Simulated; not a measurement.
# TiPt3 (111): surface energy and levels, part 3 of 3

Aim: for TiPt3, cut the (111) surface, relax it and get its surface energy and levels.

DFT PBE, scalar-relativistic, plane waves, PAW.

### 5 All atoms of the slab relaxed

input.yaml reads:

```yaml
crystal:
  lattice:
    - [5.5835757705, 0.0, 0.0]
    - [-2.7917878853, 4.8355184612, 0.0]
    - [0.0, 0.0, 19.558970526]
  atoms:
    - { symbol: Ti, position: [0.6666666667, 0.3333333333, 0.3834557647] }
    - { symbol: Pt, position: [0.1666666667, 0.8333333333, 0.3834557647] }
    - { symbol: Pt, position: [0.1666666667, 0.3333333333, 0.3834557647] }
    - { symbol: Pt, position: [0.6666666667, 0.8333333333, 0.3834557647] }
    - { symbol: Ti, position: [0.3333333333, 0.6666666667, 0.5] }
    - { symbol: Pt, position: [0.8333333333, 0.1666666667, 0.5] }
    - { symbol: Pt, position: [0.8333333333, 0.6666666667, 0.5] }
    - { symbol: Pt, position: [0.3333333333, 0.1666666667, 0.5] }
    - { symbol: Ti, position: [0.0, 0.0, 0.6165442353] }
    - { symbol: Pt, position: [0.5, 0.5, 0.6165442353] }
    - { symbol: Pt, position: [0.5, 0.0, 0.6165442353] }
    - { symbol: Pt, position: [0.0, 0.5, 0.6165442353] }
basis:
  ecutwfc: 420
kpoints:
  mp_grid: { grid: [9, 9, 1] }
hamiltonian:
  xc: pbe
scf:
  occupations: { method: gaussian, width: 0.1 }
output:
  forces: true
  eigenvalues: true
  write_density: true
  write_potential: true
  elf: true
  volumetric_format: npy
relax:
  adjacent_minimum: "off"
  f_tol: 0.02
  max_steps: 60
efield:
  axis: 3
  dipole_correction: true
```

Launch:

```sh
$ dft run input.yaml --threads 2 --pin off --max-ram 5120MiB --backend cpu --events-out ev --progress --plain --runs-dir out
```

The log of the run:

```text
Warning: RAYON_NUM_THREADS=2 ignored (pool sized by the plan → 2); use --threads N
Engine: dft, x86_64-unknown-linux-gnu
Pseudopotentials: kind: paw
Pseudopotential: Ti, paw, valence charge 12, recommended cutoff 420 eV (normal), Ti.paw
Pseudopotential: Pt, paw, valence charge 18, recommended cutoff 420 eV (normal), Pt.paw
Functional definition: PBE
  parameter kappa = 0.804
  parameter beta = 0.06672455060314922
  exchange = pbe_x(kappa = kappa, mu = beta*pi^2/3)
  correlation = pbe_c(beta = beta)
Crystal: 12 atoms, lattice volume = 528.082 Å³
Basis set: ecut = 420 eV, 10337 PW (Γ), exchange–correlation on 80×80×270 points (8 copies of the dense FFT grid, shifted against one another)
Bands: 119, of which v1, the nominal top of the filled ones, is band 99 counted from 1 (98 counted from 0)
Symmetry: 6 space group operations
k-points: 12 of 81 (time reversal used)
Non-local potential: Ti, projectors of the file, l = 0: 3, l = 1: 2, l = 2: 3, l = 3: 1
Non-local potential: Pt, projectors of the file, l = 0: 3, l = 1: 2, l = 2: 2, l = 3: 1
PAW form: soft (Blöchl's): semilocal exchange-correlation on the pseudo side does not see the compensation charge
PAW one-centre angular grid: Ti, 590 points (default); XC on 64 Gauss nodes
PAW one-centre angular grid: Pt, 590 points (default); XC on 64 Gauss nodes
Initial density: superposition of atomic densities (neutral atoms: chi_scale 0, normalization atom), corrected by the library's trained network
Initial wavefunctions: pseudopotential atomic-orbital guess
Functional: x = pbe(κ = 0.804, μ = 0.2195149727645171), c = pbe(β = 0.06672455060314922)
SCF iter   1: F=—  HF=-120210.273947 eV  |F-HF|=—  |Δ(HF+E_count)|=         —  Δρ=6.67e-3  dr2=4.83e-1  ethr=1.77e-3  p=0.000 e·Å  D=2.35e-13 V/Å  ΔV_dip=-0.00 eV  dr2_dipole=4.06e-9  V_vac-E_F(+/−)=4.94/4.94 eV  ⟨swp⟩=7.8  Hψ=5859  notcnv=0
efield: sawtooth ramp at fractional position 0.9500 (placed from the atoms, in the widest stretch of the axis that holds none; the zero of the levels goes with the place), width 0.1000; the density the first Hamiltonian is built on has a dipole p = 0.000 e·Å; the dipole correction subtracts the counter field D = 2.35e-13 V/Å, which shifts the + side's vacuum level by -0.00 eV against the − side's; the planar-averaged density in the ramp window peaks in size at 1.8e-5 e/Å³
preconditioner: auto → LDOS  [metal: Δε(μ)=0.029 eV  Ē_g=4.806 eV  σ=0.100 eV  W_gap=0.16  n_scr=98 (ndim 8)  ℏωp=16.3 eV  f_vac=0.579  D(μ)=8.69/eV (n_scr^D=52)  β→1.0]
SCF iter   2: F=—  HF=-120210.332303 eV  |F-HF|=—  |Δ(HF+E_count)|=   5.84e-2  Δρ=9.06e-3  dr2=1.00e0  ethr=2.44e-4  p=-0.000 e·Å  D=-4.57e-6 V/Å  ΔV_dip=0.00 eV  dr2_dipole=1.41e-8  V_vac-E_F(+/−)=5.14/5.14 eV  ⟨swp⟩=2.0  Hψ=2475  notcnv=0  defer=116
SCF iter   3: F=—  HF=-120210.262675 eV  |F-HF|=—  |Δ(HF+E_count)|=   6.96e-2  Δρ=1.31e-3  dr2=1.11e-2  ethr=2.44e-4  p=-0.000 e·Å  D=-3.84e-6 V/Å  ΔV_dip=0.00 eV  dr2_dipole=9.97e-9  V_vac-E_F(+/−)=5.09/5.09 eV  ⟨swp⟩=2.5  Hψ=2041  notcnv=0  defer=114
SCF iter   4: F=—  HF=-120210.263567 eV  |F-HF|=—  |Δ(HF+E_count)|=   8.92e-4  Δρ=3.96e-4  dr2=1.59e-3  ethr=5.59e-6  p=0.000 e·Å  D=8.44e-7 V/Å  ΔV_dip=-0.00 eV  dr2_dipole=3.00e-8  V_vac-E_F(+/−)=5.13/5.13 eV  ⟨swp⟩=2.0  Hψ=2056  notcnv=0  defer=101
SCF iter   5: F=—  HF=-120210.264201 eV  |F-HF|=—  |Δ(HF+E_count)|=   6.34e-4  Δρ=1.49e-4  dr2=1.58e-4  ethr=8.03e-7  p=0.000 e·Å  D=4.65e-7 V/Å  ΔV_dip=-0.00 eV  dr2_dipole=2.83e-9  V_vac-E_F(+/−)=5.13/5.13 eV  ⟨swp⟩=2.0  Hψ=1727  notcnv=0  defer=75
SCF iter   6: F=—  HF=-120210.264286 eV  |F-HF|=—  |Δ(HF+E_count)|=   8.50e-5  Δρ=7.10e-5  dr2=5.41e-5  ethr=8.00e-8  p=0.000 e·Å  D=3.41e-6 V/Å  ΔV_dip=-0.00 eV  dr2_dipole=6.63e-10  V_vac-E_F(+/−)=5.13/5.13 eV  ⟨swp⟩=2.4  Hψ=1917  notcnv=0  defer=75
SCF iter   7: F=-120210.264292 eV  HF=-120210.264290 eV  |F-HF|=1.78e-6  |Δ(HF+E_count)|=   4.34e-6  Δρ=1.36e-5  dr2=1.02e-6  ethr=5.05e-9  p=-0.000 e·Å  D=-5.97e-7 V/Å  ΔV_dip=0.00 eV  dr2_dipole=8.82e-11  V_vac-E_F(+/−)=5.13/5.13 eV  ⟨swp⟩=18.9  Hψ=14034  notcnv=0
SCF 1 converged in 7 iterations: F = -120210.264292 eV  dr2 = 1.02e-6
relax step   1: F+E_penalty+E_count = -120210.26429212 eV  Δ(F+E_penalty+E_count) = +0.000e0 eV  max|allowed force component| = 7.951e-1 eV/Å  Δτ_max = 0.0000 Å  (7 SCF iters, dr2 threshold 1.00e-5 eV, accepted)
[... 13 lines left out ...]
relax step   2: F+E_penalty+E_count = -120210.28497596 eV  Δ(F+E_penalty+E_count) = -2.068e-2 eV  max|allowed force component| = 7.984e-1 eV/Å  Δτ_max = 0.1658 Å  (7 SCF iters, dr2 threshold 3.95e-5 eV, accepted)
[... 9 lines left out ...]
relax step   3: F+E_penalty+E_count = -120210.43421265 eV  Δ(F+E_penalty+E_count) = -1.492e-1 eV  max|allowed force component| = 7.766e-2 eV/Å  Δτ_max = 0.0683 Å  (6 SCF iters, dr2 threshold 3.98e-5 eV, accepted)
[... 10 lines left out ...]
relax step   4: F+E_penalty+E_count = -120210.43524042 eV  Δ(F+E_penalty+E_count) = -1.028e-3 eV  max|allowed force component| = 6.216e-3 eV/Å  Δτ_max = 0.0093 Å  (7 SCF iters, accepted)
WARN: The output density's exchange-correlation potential varies sharply where the density is thin. Do not read a vacuum level from v_tot or v_xc, or from such a field of the output density. On a cell that repeats whose density bears no net charge and no dipole along the vacuum's axis use v_es (v_loc + v_h of the components); under efield.dipole_correction with no amplitude use v_es + v_field, which holds any external_charges[].barrier, or the levels of the report's work_function block, which leave it out; under a non-zero efield.amplitude the vacuum is tilted and has no level; on a cell that repeats and bears such a dipole with no correction it is tilted too, and efield.dipole_correction with no amplitude gives each side of its ramp a level where efield: is served; in a cell that repeats whose density bears a net charge (total_charge, or a fill off its count) it is curved and has none; of a slab under crystal.periodic whose density bears no net charge use v_es, which has a level on each side, short of where the two are joined; of another it falls or rises all the way out and has none; of a slab beside external_charges read slab_vacuum_level instead, which it has where they leave it neutral. The grid or the basis barely resolves most such structure, and the values can differ between equally converged runs; as a rule a tighter scf.convergence.dr2_threshold does not remove it. Where the density itself ripples (under the LDA too) a higher basis.ecutwfc lessens it. The files hold the spikes' plane waves up to the density's cutoff. Files: v_tot_of_output_density and the like, and their columns of v_z.tsv (output.write_potential); v_xc_of_output_density and the like, and their columns of v_comp_z.tsv (output.write_potential_components). Measured: with its Gaussian average of σ = 0.25 Å subtracted twice, the exchange-correlation potential is over 0.1 eV at 72 of the grid points where the equally averaged density (valence and model cores) is under 1e-3 e/Å³, and 0.186 eV at the most among them, at an averaged density of 2.0e-8 e/Å³. The input density's (outcome.potential() and, of a run that writes arrays, v_tot and v_xc) is over 0.1 eV, so measured, at 39 points of its own thin density, 0.161 eV at the most. See output.write_potential in the manual, Limitations
SCF converged after 7 iterations
Free energy (F): -120210.435240 eV
Harris-Foulkes:  -120210.435240 eV  (|F-HF|=5.05e-8)
Internal energy: -120210.388072 eV  (E = F + TS)
E sigma→0 (E₀):  -120210.411656 eV
Entropy (-TS):   -0.047168 eV (-3.931 meV/atom)
Fermi energy:    4.021316 eV
Dipole field:    D = 0.000001 V/Å  (p = 0.000003 e·Å, saw-weighted, corrected)
Work function:   Φ+ = 5.1816 eV   Φ− = 5.1817 eV
Levels:          The Fermi level and band energies are counted from a zero that moves with the ramp; work functions are not
--- Per-component energies (eV) ---
  E_band       = -5093.045058
  E_kinetic    = 6544.701688
  E_local      = -207652.542999  (includes V_loc(G=0)·N_el)
  E_nonlocal   = 1814.396126
  E_hartree    = 100197.749844
  E_xc         = -2645.923580
  E_vxc        = -3087.314386  (∫ρ·V_xc dr)
  E_paw        = -88225.922247  (= ΣΔE_a)
  E_vpaw       = -3107.802362  (= ΣTr[D̂ρ^β])
  E_aug_tail   = 0.002135  (compensation charges beyond the density's cutoff)
  E_efield     = 0.000000  (sawtooth field / dipole correction)
  E_vefield    = -0.000000  (∫n·V_field dr)
  E_ewald      = 69757.150961
  E_smearing   = -0.047168  (= −TS)
  E_closure    = -0.000000  (closes the sum)
  Σ components = -120210.435240   (vs F -120210.435240, Δ=0.00e0)
--- Forces (eV/Å), atoms counted from 1 ---
  atom   1  Ti    -0.00000000     0.00000000    -0.00615404
  atom   2  Pt     0.00187824    -0.00108440     0.00024131
  atom   3  Pt    -0.00000000     0.00216880     0.00024131
  atom   4  Pt    -0.00187824    -0.00108440     0.00024131
  atom   5  Ti     0.00000000    -0.00000000    -0.00003029
  atom   6  Pt     0.00000741    -0.00000428     0.00000102
  atom   7  Pt    -0.00000000     0.00000855     0.00000102
  atom   8  Pt    -0.00000741    -0.00000428     0.00000102
  atom   9  Ti     0.00000000    -0.00000000     0.00621614
  atom  10  Pt    -0.00187575     0.00108296    -0.00025289
  atom  11  Pt     0.00000000    -0.00216593    -0.00025289
  atom  12  Pt     0.00187575     0.00108296    -0.00025289
  max |Σ_I F_I| component: 1.49e-7 eV/Å
--- Band table (eV; the first three rows and the last of 12) ---
  k-point 0: bands = ["-94.5786", "-94.5634", "-94.5634", "-94.0630", "-94.0629", "-94.0465", "-94.0465", "-94.0465", "-94.0465", "-53.8110", "-53.7297", "-53.7281", "-49.0504", "-48.8809", "-48.8809", "-48.8192", "-48.7974", "-48.7974", "-48.6815", "-48.6815", "-48.6784", "-48.4860", "-48.4786", "-48.4388", "-48.4388", "-48.4221", "-48.4221", "-48.2928", "-48.2889", "-48.1806", "-48.1806", "-48.1789", "-48.1789", "-48.1520", "-48.1338", "-48.1177", "-48.1177", "-48.1073", "-48.1073", "-30.0901", "-30.0824", "-30.0824", "-30.0811", "-29.9330", "-29.8831", "-29.8831", "-29.8803", "-29.8803", "-4.6875", "-2.9036", "-2.6063", "-2.1252", "-2.1252", "-2.1233", "-1.8888", "-1.8047", "-1.8047", "-1.4513", "-1.4087", "-1.4087", "-1.1871", "-1.1161", "-1.1161", "-0.1904", "0.2267", "0.2267", "0.2684", "0.2684", "0.6486", "0.7617", "0.9073", "0.9837", "1.1096", "1.1096", "1.2683", "1.2683", "1.4938", "1.4938", "1.7145", "1.7145", "1.7937", "1.7937", "2.4024", "2.8043", "2.8043", "2.8374", "2.8374", "2.9338", "2.9338", "2.9802", "3.3313", "3.6367", "3.8248", "3.8248", "3.9946", "4.3011", "4.4531", "4.5375", "4.6409", "4.8239", "4.8239", "5.2329", "5.2329", "5.2668", "5.2668", "5.3316", "5.4672", "5.4672", "5.5525", "5.6542", "5.6542", "5.7871", "5.7871", "6.1093", "6.1093", "7.1717", "7.1717", "7.2011", "7.2011"]
[... 3 lines left out ...]
--- Relaxed structure (4 steps of the walk, 4 accepted, 0 SCFs on fresh bases) ---
  F+E_penalty+E_count = -120210.43524042 eV   max|allowed force component| = 6.216e-3 eV/Å
  atoms:
    - { symbol: Ti, position: [0.6666666666666669, 0.33333333333333337, 0.38796705680973] }
    - { symbol: Pt, position: [0.17137429192240095, 0.8286257080775988, 0.38470699641991896] }
    - { symbol: Pt, position: [0.1713742919224011, 0.3427485838448023, 0.38470699641991896] }
    - { symbol: Pt, position: [0.6572514161551978, 0.8286257080775989, 0.38470699641991896] }
    - { symbol: Ti, position: [0.3333333333333333, 0.6666666666666669, 0.5000005289355222] }
    - { symbol: Pt, position: [0.8333332255042801, 0.16666677449572, 0.4999999043973063] }
    - { symbol: Pt, position: [0.8333332255042801, 0.6666664510085601, 0.4999999043973063] }
    - { symbol: Pt, position: [0.33333354899144, 0.16666677449572, 0.4999999043973063] }
    - { symbol: Ti, position: [4.3199213053865254e-19, -1.620653824653984e-19, 0.6120322147688018] }
    - { symbol: Pt, position: [0.4952924858695482, 0.504707514130452, 0.6152931656780903] }
    - { symbol: Pt, position: [0.4952924858695482, -0.009415028260903738, 0.6152931656780903] }
    - { symbol: Pt, position: [0.009415028260903735, 0.5047075141304519, 0.6152931656780903] }
```

Wall time 4.6 min (2 threads of Intel Xeon at 2.50GHz (Skylake/Cascade Lake), shared host); peak memory 1.4 GiB.

The steps of the relaxation:

```
step  energy from step 1 (eV/cell)  largest force component (eV/Å)
   1                        0.0000                          0.7951
   2                       -0.0207                          0.7984
   3                       -0.1699                          0.0777
   4                       -0.1709                          0.0062
```

Step 1 is the start.

This gives work function 5.18 eV.

Plane-averaged electrostatic potential energy of an electron across the slab, counted from the Fermi level:

(z (Å), V (eV)): (1.74, 5.18), (2.03, 5.18), (2.32, 5.18), (2.61, 5.18), (3.19, 5.18), (3.48, 5.18), (3.77, 5.18), (4.06, 5.17), (4.35, 5.17), (4.64, 5.15), (4.93, 5.12), (5.51, 4.88), (5.80, 4.53), (6.09, 3.78), (6.37, 2.12), (6.66, -1.92), (6.95, -10.29), (7.24, -18.29), (7.82, -18.35), (8.11, -10.61), (8.40, -2.94), (8.69, -0.86), (8.98, -4.67), (9.27, -13.15), (9.56, -20.11), (10.14, -17.15), (10.43, -8.71), (10.72, -1.94), (11.01, -1.15), (11.30, -6.33), (11.59, -14.86), (11.88, -20.65), (12.46, -14.69), (12.75, -5.75), (13.04, 0.62), (13.33, 3.11), (13.62, 4.23), (13.91, 4.74), (14.20, 4.98), (14.78, 5.14), (15.07, 5.16), (15.36, 5.17), (15.65, 5.18), (15.94, 5.18), (16.23, 5.18), (16.52, 5.18), (17.10, 5.18), (17.39, 5.18), (17.68, 5.18), (17.97, 5.18)

Density in a lattice plane of the grid's cell (edges 5.58 and 5.58 Å, at 0.385 of the third edge), which holds Ti and Pt.

Ten even steps from ' ' (0.23 e/Å³) to '@' (11.48 e/Å³):
```
      ..::====--..            ::--==--::..      
    ::==**####==..          ::++####**--..      
  ..==##@@@@##--..        ::++%%@@%%**::        
  --**@@@@%%++::        ..==##@@@@##--..        
..--**##**==::          ::==**##**--..          
..::----::..            ..::----::..            
  ......                  ....                  
                                                
                                                
          ..::..                                
      ::==++++--..              ::----..        
    ::++%%%%##==..          ..--****++::        
  ::++%%@@@@**--..        ..==##%%##++::        
..--**%%@@##==..          ::++####**--          
..--++**++--..            ::==++==::            
  ::::::..                ..::::..              
                                                
                                                
                                                
          ......                  ......        
```
Columns run along the first of these edges and rows up along the second, over one cell in 24 and 20 even steps from the bottom left corner. Atoms in the plane (fractional): Ti at (0.67, 0.33), Pt at (0.17, 0.83), Pt at (0.17, 0.34), Pt at (0.66, 0.83).

ELF in the same plane.

Values, 12 rows by 12 columns:
```
0.26 0.43 0.64 0.66 0.46 0.30 0.30 0.46 0.65 0.64 0.43 0.27
0.31 0.64 0.68 0.67 0.37 0.31 0.36 0.66 0.68 0.65 0.33 0.29
0.42 0.66 0.67 0.50 0.26 0.26 0.50 0.67 0.66 0.42 0.28 0.28
0.40 0.46 0.37 0.26 0.27 0.26 0.36 0.46 0.41 0.31 0.33 0.32
0.33 0.30 0.31 0.26 0.26 0.32 0.30 0.33 0.31 0.18 0.18 0.32
0.35 0.30 0.36 0.50 0.36 0.30 0.35 0.19 0.20 0.37 0.19 0.19
0.33 0.46 0.66 0.67 0.46 0.33 0.19 0.37 0.56 0.60 0.38 0.20
0.40 0.65 0.68 0.66 0.41 0.31 0.20 0.56 0.06 0.60 0.23 0.31
0.42 0.64 0.65 0.42 0.31 0.18 0.37 0.60 0.60 0.37 0.18 0.31
0.31 0.43 0.33 0.28 0.33 0.18 0.19 0.38 0.23 0.18 0.32 0.28
0.26 0.27 0.29 0.28 0.32 0.32 0.19 0.20 0.31 0.31 0.28 0.30
0.26 0.26 0.31 0.42 0.40 0.33 0.35 0.33 0.40 0.42 0.31 0.26
```
Columns run along the first of these edges and rows up along the second, over one cell in 12 and 12 even steps from the bottom left corner. Atoms in the plane (fractional): Ti at (0.67, 0.33), Pt at (0.17, 0.83), Pt at (0.17, 0.34), Pt at (0.66, 0.83).

Both are smooth fields of the valence electrons: close to the nuclei they are not physical.

### 6 What the (111) slab gives

γ = (E_slab − N E_bulk) / (2A); here N = 12 and A = 27.00 Å².

|  | as cut | relaxed |
| --- | --- | --- |
| surface energy, mean of both faces | 1.83 J/m² | 1.78 J/m² |
| work function | 5.13 eV | 5.18 eV |
| dipole along +c (e·Å/cell) | 0.000 | 0.000 |

How the layers moved (bottom to top):

```csv
plane,atoms,"spacing to the next, as cut (Å)",relaxed (Å),change (%),rumpling (Å)
1,TiPt3,2.279,2.239,-1.8,0.064
2,TiPt3,2.279,2.239,-1.8,0.000
3,TiPt3,,,,0.064
```

### 7 Results

What follows sums up all 3 parts.

```
                                    quantity      value
surface energy, (111), cut with TiPt3 on top  1.78 J/m²
 work function, (111), cut with TiPt3 on top    5.18 eV
```

On (111) the top spacing contracts by 1.8 %, and relaxation gains 0.051 J/m² a face. Spin-orbit coupling is left out for Pt.
